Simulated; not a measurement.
**CH3F3HfSe: one molecule under many settings**

Aim: run CH3F3HfSe under a spread of inputs, and see what each costs and gives.

Program: an electronic-structure code, Gaussian basis. Level of theory: the settings change from run to run. These are calculated values, not measurements.

### Step 1. The geometry

An earlier PBE0-D4 in a triple-zeta def2 set relaxation fixed the geometry. Hf takes a core potential in def2 sets; no spin-orbit term is included.

SMILES `C[Se][Hf]([F])([F])[F]`, 9 atoms, charge 0, spin multiplicity 1.

Atoms are counted from 1 here; the program's logs count them from 0.

Bond lengths: C1–Se2 1.977 Å, C1–H7 1.088 Å, C1–H8 1.088 Å, C1–H9 1.089 Å, Se2–Hf3 2.557 Å, Hf3–F4 1.899 Å, Hf3–F5 1.895 Å, Hf3–F6 1.899 Å. Angles: Se2–C1–H7 110.3°, Se2–C1–H8 105.9°, Se2–C1–H9 111.1°, H7–C1–H8 109.5°, H7–C1–H9 111.0°, H8–C1–H9 108.9°, C1–Se2–Hf3 93.0°, Se2–Hf3–F4 108.4°, Se2–Hf3–F5 108.6°, Se2–Hf3–F6 107.9°, F4–Hf3–F5 112.0°, F4–Hf3–F6 107.3°, F5–Hf3–F6 112.4°.

### Step 2. B3LYP5/ANO-RCC-VTZP

Set apart from the defaults: the search for lower states set to light.

in.yaml

```yaml
crystal:
  periodic: [false, false, false]
  atoms:
    - {symbol: C, position_ang: [-0.063150, -1.284766, 1.084489]}
    - {symbol: Se, position_ang: [1.500897, -0.615935, 0.077917]}
    - {symbol: Hf, position_ang: [0.147558, 1.227835, -1.064636]}
    - {symbol: F, position_ang: [-1.252318, 0.416678, -2.058304]}
    - {symbol: F, position_ang: [1.310575, 2.236508, -2.169128]}
    - {symbol: F, position_ang: [-0.659862, 2.284977, 0.290717]}
    - {symbol: H, position_ang: [-0.763537, -1.773524, 0.410915]}
    - {symbol: H, position_ang: [0.327440, -2.011900, 1.793339]}
    - {symbol: H, position_ang: [-0.547613, -0.479873, 1.634681]}
basis:
  gaussian: {orbitals: ANO-RCC-VTZP}
hamiltonian: {xc: {name: B3LYP5}}
scf: {lower_state_search: light}
output: {forces: true}
```

Started as:

```sh
dft run in.yaml --threads 4 --pin off --events-out ev --progress --plain --max-ram 11315MiB
```

Log, cut to the lines that bear on the results:

```text
Functional definition: B3LYP5
  name "B3LYP5"
  cite "Stephens, Devlin, Chabalowski & Frisch, J. Phys. Chem. 98, 11623 (1994) doi:10.1021/j100096a001"
  cite "Becke, Phys. Rev. A 38, 3098 (1988) doi:10.1103/PhysRevA.38.3098"
  cite "Lee, Yang & Parr, Phys. Rev. B 37, 785 (1988) doi:10.1103/PhysRevB.37.785"
  cite "Vosko, Wilk & Nusair, Can. J. Phys. 58, 1200 (1980) doi:10.1139/p80-159"
[...]
2690 factors; their error is unknown
[...]
mean field -485724.43418841 eV, -17850.0437205776 hartree, gradient 4.9e-5 eV, S^2 0.000000; 0 other end points of the search recorded, 0 dependent functions left out
[...]
reference -485724.43453106 eV, -17850.0437331697 hartree; 71, 71 occupied and 238, 238 virtual orbitals, 2690 factors
Total energy: -485724.43453106 eV, -17850.0437331697 hartree
Relativity: scalar
Atom 0 at    -0.063150    -1.284766     1.084489 Å, force    -0.335631    -0.177608     0.250103 eV/Å
Atom 1 at     1.500897    -0.615935     0.077917 Å, force     0.241835     0.188009    -0.225041 eV/Å
Atom 2 at     0.147558     1.227835    -1.064636 Å, force     0.035310     0.019050    -0.020741 eV/Å
Atom 3 at    -1.252318     0.416678    -2.058304 Å, force     0.037322     0.026269     0.021876 eV/Å
Atom 4 at     1.310575     2.236508    -2.169128 Å, force    -0.046760    -0.042715     0.045579 eV/Å
Atom 5 at    -0.659862     2.284977     0.290717 Å, force     0.022827    -0.021777    -0.043915 eV/Å
Atom 6 at    -0.763537    -1.773524     0.410915 Å, force     0.043113     0.034187     0.058300 eV/Å
Atom 7 at     0.327440    -2.011900     1.793339 Å, force    -0.025026     0.045885    -0.047852 eV/Å
Atom 8 at    -0.547613    -0.479873     1.634681 Å, force     0.027011    -0.071301    -0.038310 eV/Å
Dipole moment:    -0.088526    -0.243609     0.230753 e Å
```

It took 22 s on 4 threads of Intel Xeon 6975P-C, shared host; peak memory 2.4 GiB.

Largest force 0.455 eV/Å, dipole 1.67 D.

### Step 3. rPW86-PBE/def2-TZVPD

Options: charge -1, multiplicity 2, restricted open-shell orbitals, atoms shaken by 0.08 Å, D3(BJ) dispersion.

in.yaml

```yaml
crystal:
  periodic: [false, false, false]
  atoms:
    - {symbol: C, position_ang: [-0.033149, -1.317173, 0.987937]}
    - {symbol: Se, position_ang: [1.304681, -0.563429, 0.112671]}
    - {symbol: Hf, position_ang: [0.349175, 1.346754, -1.130182]}
    - {symbol: F, position_ang: [-1.141147, 0.383775, -2.078408]}
    - {symbol: F, position_ang: [1.312256, 2.081202, -2.281821]}
    - {symbol: F, position_ang: [-0.636527, 2.231005, 0.358408]}
    - {symbol: H, position_ang: [-0.733396, -1.753900, 0.392542]}
    - {symbol: H, position_ang: [0.350784, -2.096332, 1.791559]}
    - {symbol: H, position_ang: [-0.512084, -0.510764, 1.602615]}
basis:
  gaussian: {orbitals: def2-TZVPD}
total_charge: -1
magnetization: {spin_polarized: false, initial_magnetization: 1}
hamiltonian: {xc: {name: rPW86-PBE}, dispersion: d3bj}
```

The command is unchanged.

Log, cut to the lines that bear on the results:

```text
Functional definition: rPW86-PBE
  name "rPW86-PBE"
  cite "Murray, Lee & Langreth, J. Chem. Theory Comput. 5, 2754 (2009) doi:10.1021/ct900365q"
  cite "Perdew, Burke & Ernzerhof, Phys. Rev. Lett. 77, 3865 (1996) doi:10.1103/PhysRevLett.77.3865"
  parent pbe
[...]
1708 factors; their error is unknown
[...]
mean field -75944.78948039 eV, -2790.9195361773 hartree, gradient 1.6e-5 eV, S^2 0.750000; 10 other end points of the search recorded, 0 dependent functions left out
reference -75944.78962144 eV, -2790.9195413606 hartree; 42, 41 occupied and 242, 243 virtual orbitals, 1708 factors
Total energy: -75944.99463555 eV, -2790.9270754904 hartree
```

It took 22 s on 4 threads of Intel Xeon 6975P-C, shared host; peak memory 0.95 GiB.

### Step 4. PBE0/def2-mTZVPP

in.yaml

```yaml
crystal:
  periodic: [false, false, false]
  atoms:
    - {symbol: C, position_ang: [-0.063150, -1.284766, 1.084489]}
    - {symbol: Se, position_ang: [1.500897, -0.615935, 0.077917]}
    - {symbol: Hf, position_ang: [0.147558, 1.227835, -1.064636]}
    - {symbol: F, position_ang: [-1.252318, 0.416678, -2.058304]}
    - {symbol: F, position_ang: [1.310575, 2.236508, -2.169128]}
    - {symbol: F, position_ang: [-0.659862, 2.284977, 0.290717]}
    - {symbol: H, position_ang: [-0.763537, -1.773524, 0.410915]}
    - {symbol: H, position_ang: [0.327440, -2.011900, 1.793339]}
    - {symbol: H, position_ang: [-0.547613, -0.479873, 1.634681]}
basis:
  gaussian: {orbitals: def2-mTZVPP}
hamiltonian: {xc: {name: PBE0}}
output: {forces: true}
```

Same command.

Log, cut to the lines that bear on the results:

```text
Functional definition: PBE0
  name "PBE0"
  cite "Adamo & Barone, J. Chem. Phys. 110, 6158 (1999) doi:10.1063/1.478522"
  cite "Perdew, Burke & Ernzerhof, Phys. Rev. Lett. 77, 3865 (1996) doi:10.1103/PhysRevLett.77.3865"
  parent pbe
[...]
1679 factors; integrals over basis functions are off by at most 8.2e-4 eV
[...]
mean field -75887.56481453 eV, -2788.8165684949 hartree, gradient 1.4e-5 eV, S^2 0.000000; 0 other end points of the search recorded, 0 dependent functions left out
[...]
reference -75887.56484495 eV, -2788.8165696132 hartree; 41, 41 occupied and 137, 137 virtual orbitals, 1679 factors
Total energy: -75887.56484495 eV, -2788.8165696132 hartree
Atom 0 at    -0.063150    -1.284766     1.084489 Å, force    -0.032406    -0.018362     0.022298 eV/Å
Atom 1 at     1.500897    -0.615935     0.077917 Å, force     0.147157    -0.027605    -0.019101 eV/Å
Atom 2 at     0.147558     1.227835    -1.064636 Å, force     0.067182    -0.046419     0.019140 eV/Å
Atom 3 at    -1.252318     0.416678    -2.058304 Å, force    -0.143079    -0.076246    -0.102518 eV/Å
Atom 4 at     1.310575     2.236508    -2.169128 Å, force     0.112624     0.103577    -0.112352 eV/Å
Atom 5 at    -0.659862     2.284977     0.290717 Å, force    -0.084193     0.109833     0.132178 eV/Å
Atom 6 at    -0.763537    -1.773524     0.410915 Å, force    -0.028836    -0.025614     0.002473 eV/Å
Atom 7 at     0.327440    -2.011900     1.793339 Å, force    -0.013477    -0.020653     0.023541 eV/Å
Atom 8 at    -0.547613    -0.479873     1.634681 Å, force    -0.024973     0.001489     0.034342 eV/Å
Dipole moment:    -0.151108    -0.193835     0.207235 e Å
```

Run time: 2.5 s. Hardware: 4 threads of Intel Xeon 6975P-C, shared host; peak memory 0.57 GiB.

Largest force 0.192 eV/Å, dipole 1.54 D.

### Step 5. wPBEh/def2-TZVPD

This run has a grid of angular degree 47.

in.yaml: that of step 4 with these lines changed.

```diff
@@ -13,4 +13,4 @@
 basis:
-  gaussian: {orbitals: def2-mTZVPP}
-hamiltonian: {xc: {name: PBE0}}
+  gaussian: {orbitals: def2-TZVPD, final_grid: {core_spheres: 20, valence_spheres: 16, degree: 47}}
+hamiltonian: {xc: {name: wPBEh}}
 output: {forces: true}
```

Launched as before.

Log, cut to the lines that bear on the results:

```text
Functional definition: wPBEh
  name "wPBEh"
  cite "Heyd, Scuseria & Ernzerhof, J. Chem. Phys. 118, 8207 (2003) doi:10.1063/1.1564060"
  cite "Krukau, Vydrov, Izmaylov & Scuseria, J. Chem. Phys. 125, 224106 (2006) doi:10.1063/1.2404663"
  cite "Heyd & Scuseria, J. Chem. Phys. 120, 7274 (2004) doi:10.1063/1.1668634"
  cite "Ernzerhof & Perdew, J. Chem. Phys. 109, 3313 (1998) doi:10.1063/1.476928"
  cite "Perdew, Burke & Ernzerhof, Phys. Rev. Lett. 77, 3865 (1996) doi:10.1103/PhysRevLett.77.3865"
  parent pbe
[...]
1810 factors; their error is unknown
146 factors; integrals over basis functions are off by at most 4.0e-6 eV
[...]
mean field -75888.91406648 eV, -2788.8661525896 hartree, gradient 4.9e-5 eV, S^2 0.000000; 0 other end points of the search recorded, 0 dependent functions left out
[...]
reference -75888.91413647 eV, -2788.8661551617 hartree; 41, 41 occupied and 243, 243 virtual orbitals, 1810 factors
Total energy: -75888.91413647 eV, -2788.8661551617 hartree
Atom 0 at    -0.063150    -1.284766     1.084489 Å, force    -0.041588    -0.029001     0.035452 eV/Å
Atom 1 at     1.500897    -0.615935     0.077917 Å, force     0.061284    -0.020030    -0.001814 eV/Å
Atom 2 at     0.147558     1.227835    -1.064636 Å, force     0.044359    -0.028464     0.014422 eV/Å
Atom 3 at    -1.252318     0.416678    -2.058304 Å, force    -0.097833    -0.059084    -0.071021 eV/Å
Atom 4 at     1.310575     2.236508    -2.169128 Å, force     0.082418     0.064350    -0.072659 eV/Å
Atom 5 at    -0.659862     2.284977     0.290717 Å, force    -0.055033     0.074967     0.094980 eV/Å
Atom 6 at    -0.763537    -1.773524     0.410915 Å, force     0.006353     0.002698     0.009227 eV/Å
Atom 7 at     0.327440    -2.011900     1.793339 Å, force    -0.003465     0.005303    -0.005363 eV/Å
Atom 8 at    -0.547613    -0.479873     1.634681 Å, force     0.003506    -0.010739    -0.003224 eV/Å
Dipole moment:    -0.125223    -0.208356     0.212244 e Å
```

Wall time 7.5 s (4 threads of Intel Xeon 6975P-C, shared host); peak memory 1.2 GiB.

Largest force 0.135 eV/Å, dipole 1.55 D.

### Step 6. B2PLYP/ANO-RCC-VTZP

Set apart from the defaults: finite nuclei.

in.yaml: that of step 5 with these lines changed.

```diff
@@ -13,4 +13,4 @@
 basis:
-  gaussian: {orbitals: def2-TZVPD, final_grid: {core_spheres: 20, valence_spheres: 16, degree: 47}}
-hamiltonian: {xc: {name: wPBEh}}
+  gaussian: {orbitals: ANO-RCC-VTZP, nuclear_model: gaussian}
+hamiltonian: {xc: {name: B2PLYP}}
 output: {forces: true}
```

Launched as before.

Log, cut to the lines that bear on the results:

```text
Functional definition: B2PLYP
  name "B2PLYP"
  cite "Grimme, J. Chem. Phys. 124, 034108 (2006) doi:10.1063/1.2148954"
  cite "Becke, Phys. Rev. A 38, 3098 (1988) doi:10.1103/PhysRevA.38.3098"
  cite "Lee, Yang & Parr, Phys. Rev. B 37, 785 (1988) doi:10.1103/PhysRevB.37.785"
[...]
2258 factors; integrals over basis functions are off by at most 9.2e-4 eV
[...]
mean field -485615.16951806 eV, -17846.0283180044 hartree, gradient 5.2e-6 eV, S^2 0.000000; 0 other end points of the search recorded, 0 dependent functions left out
36 core orbitals not correlated: weight in the atoms' cores, before any rotation towards them, 1.000 or more for the frozen orbitals, at most 0.000 for the correlated occupied ones
reference -485615.16973682 eV, -17846.0283260437 hartree; 35, 35 occupied and 238, 238 virtual orbitals, 2258 factors
second order -79.03264622 eV of doubles, -0.00000000 eV of singles
[...]
Total energy: -485636.50855130 eV, -17846.8125130118 hartree
Relativity: scalar
Atom 0 at    -0.063150    -1.284766     1.084489 Å, force    -0.247796    -0.119549     0.176509 eV/Å
Atom 1 at     1.500897    -0.615935     0.077917 Å, force     0.004456     0.260171    -0.215819 eV/Å
Atom 2 at     0.147558     1.227835    -1.064636 Å, force     0.020373    -0.040066     0.031218 eV/Å
Atom 3 at    -1.252318     0.416678    -2.058304 Å, force     0.183217     0.114023     0.128183 eV/Å
Atom 4 at     1.310575     2.236508    -2.169128 Å, force    -0.169007    -0.144703     0.158719 eV/Å
Atom 5 at    -0.659862     2.284977     0.290717 Å, force     0.105966    -0.132603    -0.187895 eV/Å
Atom 6 at    -0.763537    -1.773524     0.410915 Å, force     0.077099     0.065090     0.069684 eV/Å
Atom 7 at     0.327440    -2.011900     1.793339 Å, force    -0.025067     0.081899    -0.086663 eV/Å
Atom 8 at    -0.547613    -0.479873     1.634681 Å, force     0.050758    -0.084263    -0.073934 eV/Å
Dipole moment:    -0.100009    -0.230349     0.222879 e Å
```

It took 60 s on 4 threads of Intel Xeon 6975P-C, shared host; peak memory 2.6 GiB.

Largest force 0.338 eV/Å, dipole 1.61 D.

[end of part 1 of 2]
